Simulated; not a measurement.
# NbSF3: one molecule under many settings

Aim: run NbSF3 under a spread of inputs, and see what each costs and gives.

Method: the settings change from run to run; program: unnamed code, Gaussian basis.

2 further runs of the same task are left out: 2 set aside as unsound or not needed. Runs told in other sessions of the task aren't counted.

## (1) The molecule

The structure was relaxed beforehand with PBE-D4/def2-SVP. Nb takes a core potential in def2 sets; no spin-orbit term is included.

5 atoms, charge 0, spin multiplicity 1.

Atoms are counted from 1 here; the program's logs count them from 0.

Bond lengths: Nb1–S2 2.153 Å, Nb1–F3 1.864 Å, Nb1–F4 1.864 Å, Nb1–F5 1.864 Å. Angles: S2–Nb1–F3 107.7°, S2–Nb1–F4 107.7°, S2–Nb1–F5 107.7°, F3–Nb1–F4 111.2°, F3–Nb1–F5 111.2°, F4–Nb1–F5 111.2°.

Coordinates:

```xyz
5
F3NbS
Nb   -0.0004    0.0007   -0.0899
S     0.0095   -0.0159    2.0626
F     1.7725    0.0094   -0.6657
F    -0.8945    1.5406   -0.6416
F    -0.8872   -1.5348   -0.6654
```

## (2) rPW86-PBE/def2-SVPD

Set apart from the defaults: multiplicity 3, a point charge of -1.00 e beside it, rVV10 dispersion.

File in.yaml:

```yaml
crystal:
  periodic: [false, false, false]
  atoms:
    - {symbol: Nb, position_ang: [-0.000417, 0.000675, -0.089862]}
    - {symbol: S, position_ang: [0.009538, -0.015851, 2.062571]}
    - {symbol: F, position_ang: [1.772541, 0.009357, -0.665734]}
    - {symbol: F, position_ang: [-0.894507, 1.540571, -0.641591]}
    - {symbol: F, position_ang: [-0.887156, -1.534752, -0.665384]}
basis:
  gaussian: {orbitals: def2-SVPD, point_charges: [{charge: -1.00, position_ang: [5.267, 0.144, 0.913]}]}
magnetization: {spin_polarized: true, initial_magnetization: 2}
hamiltonian: {xc: {name: rPW86-PBE}, dispersion: rvv10}
scf: {omitted_lower_state_checks: [starts]}
output: {forces: true}
```

Started as:

```
> dft run in.yaml --threads 4 --pin off --events-out ev --progress --plain --max-ram 3916MiB
```

The log of the run:

```text
Functional definition: rPW86-PBE+rVV10
  name "rPW86-PBE+rVV10"
  cite "Murray, Lee & Langreth, J. Chem. Theory Comput. 5, 2754 (2009) doi:10.1021/ct900365q"
  cite "Perdew, Burke & Ernzerhof, Phys. Rev. Lett. 77, 3865 (1996) doi:10.1103/PhysRevLett.77.3865"
  cite "Vydrov & Van Voorhis, J. Chem. Phys. 133, 244103 (2010) doi:10.1063/1.3521275"
  cite "Sabatini, Gorni & de Gironcoli, Phys. Rev. B 87, 041108(R) (2013) doi:10.1103/PhysRevB.87.041108"
  parent "pbe"
  exchange = rpw86_x
  correlation = pbe_c + rvv10(6.3, 0.0093)
these checks for a lower state are left out or cut short: starts
1102 factors; their error is unknown
mean field evaluation 1: about -20544.7657 eV, gradient 4.5e1 eV
mean field evaluation 2: about -20449.3340 eV, gradient 1.7e2 eV
mean field evaluation 4: about -20550.4331 eV, gradient 1.7e1 eV
mean field evaluation 8: about -20551.4127 eV, gradient 4.9e-1 eV
mean field evaluation 16: about -20551.3818 eV, gradient 1.3e-2 eV
mean field evaluation 32: about -20551.3824 eV, gradient 4.0e-5 eV
mean field -20551.38244843 eV, -755.2493747524 hartree, gradient 5.3e-8 eV, S^2 2.003650; 0 other end points of the search recorded, 0 dependent functions left out
the calculation of the forces begins
reference -20551.38258111 eV, -755.2493796284 hartree; 29, 27 occupied and 101, 103 virtual orbitals, 1102 factors
Total energy: -20551.38258111 eV, -755.2493796284 hartree
Atom 0 at    -0.000417     0.000675    -0.089862 Å, force     0.777049    -0.227984    -4.471411 eV/Å
Atom 1 at     0.009538    -0.015851     2.062571 Å, force    -0.042307    -0.060690     5.344186 eV/Å
Atom 2 at     1.772541     0.009357    -0.665734 Å, force     0.725330     0.173480    -0.307601 eV/Å
Atom 3 at    -0.894507     1.540571    -0.641591 Å, force    -0.646619     1.567376    -0.358409 eV/Å
Atom 4 at    -0.887156    -1.534752    -0.665384 Å, force    -0.759795    -1.448427    -0.242485 eV/Å
Dipole moment:     0.292095     0.011784     0.169627 e Å
Checks for a lower state left out: starts
```

It took 49 s on 4 threads of Arm Neoverse V1, shared host.

Largest force 5.345 eV/Å, dipole 1.62 D, ⟨S²⟩ 2.004.

## (3) wPBEh/ANO-RCC-VTZP

Set apart from the defaults: coordinates scaled by 0.92, a point charge of 2.00 e beside it.

File in.yaml:

```yaml
crystal:
  periodic: [false, false, false]
  atoms:
    - {symbol: Nb, position_ang: [-0.000384, 0.000621, -0.082673]}
    - {symbol: S, position_ang: [0.008775, -0.014583, 1.897566]}
    - {symbol: F, position_ang: [1.630738, 0.008608, -0.612475]}
    - {symbol: F, position_ang: [-0.822946, 1.417325, -0.590264]}
    - {symbol: F, position_ang: [-0.816183, -1.411972, -0.612153]}
basis:
  gaussian: {orbitals: ANO-RCC-VTZP, point_charges: [{charge: 2.00, position_ang: [4.725, 0.008, -0.269]}]}
hamiltonian: {xc: {name: wPBEh}}
```

Launched as before.

The log of the run:

```text
Functional definition: wPBEh
  name "wPBEh"
  cite "Heyd, Scuseria & Ernzerhof, J. Chem. Phys. 118, 8207 (2003) doi:10.1063/1.1564060"
  cite "Krukau, Vydrov, Izmaylov & Scuseria, J. Chem. Phys. 125, 224106 (2006) doi:10.1063/1.2404663"
  cite "Heyd & Scuseria, J. Chem. Phys. 120, 7274 (2004) doi:10.1063/1.1668634"
  cite "Ernzerhof & Perdew, J. Chem. Phys. 109, 3313 (1998) doi:10.1063/1.476928"
  cite "Perdew, Burke & Ernzerhof, Phys. Rev. Lett. 77, 3865 (1996) doi:10.1103/PhysRevLett.77.3865"
  parent pbe
  parameter a = 0.25
  parameter omega = 0.11/bohr
  exchange = wpbe_x - a*pbe_x_sr(omega) + a*exact_x_sr(omega)
  correlation = pbe_c
1724 factors; their error is unknown
79 factors; integrals over basis functions are off by at most 5.0e-6 eV
mean field evaluation 1: about -122941.3469 eV, gradient 5.9e1 eV
mean field evaluation 2: about -122933.1398 eV, gradient 9.8e1 eV
mean field evaluation 4: about -122946.2705 eV, gradient 2.7e0 eV
mean field evaluation 8: about -122946.2830 eV, gradient 4.4e-2 eV
mean field -122946.49824852 eV, -4518.2004745036 hartree, gradient 7.9e-5 eV, S^2 0.000000; 0 other end points of the search recorded, 0 dependent functions left out
reference -122946.49834397 eV, -4518.2004780111 hartree; 42, 42 occupied and 150, 150 virtual orbitals, 1724 factors
Total energy: -122946.49834397 eV, -4518.2004780111 hartree
Relativity: scalar
```

Wall time 7 s (4 threads of Arm Neoverse V1, shared host); peak memory 0.6 GiB.

## (4) wB97M-V/def2-SVP

File in.yaml:

```yaml
crystal:
  periodic: [false, false, false]
  atoms:
    - {symbol: Nb, position_ang: [-0.000417, 0.000675, -0.089862]}
    - {symbol: S, position_ang: [0.009538, -0.015851, 2.062571]}
    - {symbol: F, position_ang: [1.772541, 0.009357, -0.665734]}
    - {symbol: F, position_ang: [-0.894507, 1.540571, -0.641591]}
    - {symbol: F, position_ang: [-0.887156, -1.534752, -0.665384]}
basis:
  gaussian: {orbitals: def2-SVP}
hamiltonian: {xc: {name: wB97M-V}}
scf: {omitted_lower_state_checks: [starts]}
output: {forces: true}
```

Launched as before.

The log of the run:

```text
Functional definition: wB97M-V
  name "wB97M-V"
  cite "Mardirossian & Head-Gordon, J. Chem. Phys. 144, 214110 (2016) doi:10.1063/1.4952647"
  cite "Becke, J. Chem. Phys. 107, 8554 (1997) doi:10.1063/1.475007"
  cite "Vydrov & Van Voorhis, J. Chem. Phys. 133, 244103 (2010) doi:10.1063/1.3521275"
  # Of w^i u^j: cxij and so on, Table III.
  parameter omega = 0.3/bohr
  parameter cx = 0.15
  parameter cx01 = 1.007
  parameter cx10 = 0.259
  parameter css00 = 0.443
  parameter css04 = -1.437
  parameter css10 = -4.535
  parameter css20 = -3.390
  parameter css43 = 4.278
  parameter cos00 = 1.000
  parameter cos10 = 1.358
  parameter cos20 = 2.924
  parameter cos21 = -8.812
  parameter cos60 = -1.390
  parameter cos61 = 9.142
  parameter b = 6.0
  parameter c = 0.01
  gx(w, u) = 1 - cx + cx01*u + cx10*w
  gss(w, u) = css00 + css04*u^4 + css10*w + css20*w^2 + css43*w^4*u^3
  gos(w, u) = cos00 + cos10*w + (cos20 + cos21*u)*w^2 + (cos60 + cos61*u)*w^6
  exchange = spin_sum(e_x_unif_sr(omega)*gx(b97_w, b97_u_x)) + cx*exact_x_sr(omega) + exact_x_lr(omega)
  correlation = spin_sum(e_c_pw_mod_same_spin*gss(b97_w, b97_u_same))
      + integral(e_c_pw_mod_opposite_spin*gos(b97_w_opposite, b97_u_opposite)) + vv10(b, c)
these checks for a lower state are left out or cut short: starts
863 factors; integrals over basis functions are off by at most 1.2e-3 eV
205 factors; integrals over basis functions are off by at most 8.0e-6 eV
mean field evaluation 1: about -20519.9041 eV, gradient 6.2e1 eV
mean field evaluation 2: about -20490.6181 eV, gradient 1.4e2 eV
mean field evaluation 4: about -20528.2345 eV, gradient 6.8e0 eV
mean field evaluation 8: about -20528.4113 eV, gradient 2.2e-1 eV
mean field evaluation 16: about -20528.4116 eV, gradient 4.4e-4 eV
mean field -20528.41163839 eV, -754.4052130537 hartree, gradient 2.4e-5 eV, S^2 0.000000; 0 other end points of the search recorded, 0 dependent functions left out
the calculation of the forces begins
reference -20528.41172214 eV, -754.4052161316 hartree; 28, 28 occupied and 63, 63 virtual orbitals, 863 factors
Total energy: -20528.41172214 eV, -754.4052161316 hartree
Atom 0 at    -0.000417     0.000675    -0.089862 Å, force     0.004497    -0.006623     0.909699 eV/Å
Atom 1 at     0.009538    -0.015851     2.062571 Å, force    -0.005423     0.008749    -1.159971 eV/Å
Atom 2 at     1.772541     0.009357    -0.665734 Å, force    -0.462768    -0.001765     0.085555 eV/Å
Atom 3 at    -0.894507     1.540571    -0.641591 Å, force     0.232862    -0.401123     0.079182 eV/Å
Atom 4 at    -0.887156    -1.534752    -0.665384 Å, force     0.230833     0.400762     0.085535 eV/Å
Dipole moment:    -0.001031     0.001705    -0.224101 e Å
Checks for a lower state left out: starts
```

Run time: 6.5 s. Hardware: 4 threads of Arm Neoverse V1, shared host.

Largest force 1.160 eV/Å, dipole 1.08 D.

## (5) The runs in one table

| level | charge | multiplicity | geometry | functions | energy (eV) | time |
| --- | --- | --- | --- | --- | --- | --- |
| rPW86-PBE/def2-SVPD | 0 | 3 | relaxed, point charge | 130 | -20551.383 | 49 s |
| wPBEh/ANO-RCC-VTZP | 0 | 1 | scaled, point charge | 192 | -122946.498 | 7 s |
| wB97M-V/def2-SVP | 0 | 1 | relaxed | 91 | -20528.412 | 6.5 s |

## (6) Results

| quantity | value |
| --- | --- |
| runs | 3 |
| quickest | wB97M-V/def2-SVP, 6.5 s |
| slowest | rPW86-PBE/def2-SVPD, 49 s |

In words: The runs differ in state or geometry as well as level, so their energies can't be set against each other. Run time spans a factor of 7, from wB97M-V/def2-SVP to rPW86-PBE/def2-SVPD. The jobs differ in tasks and options as well as level. At the PBE-D4/def2-SVP geometry and in the same state, the sound runs without point charges leave forces up to 1.16 eV/Å (wB97M-V/def2-SVP).
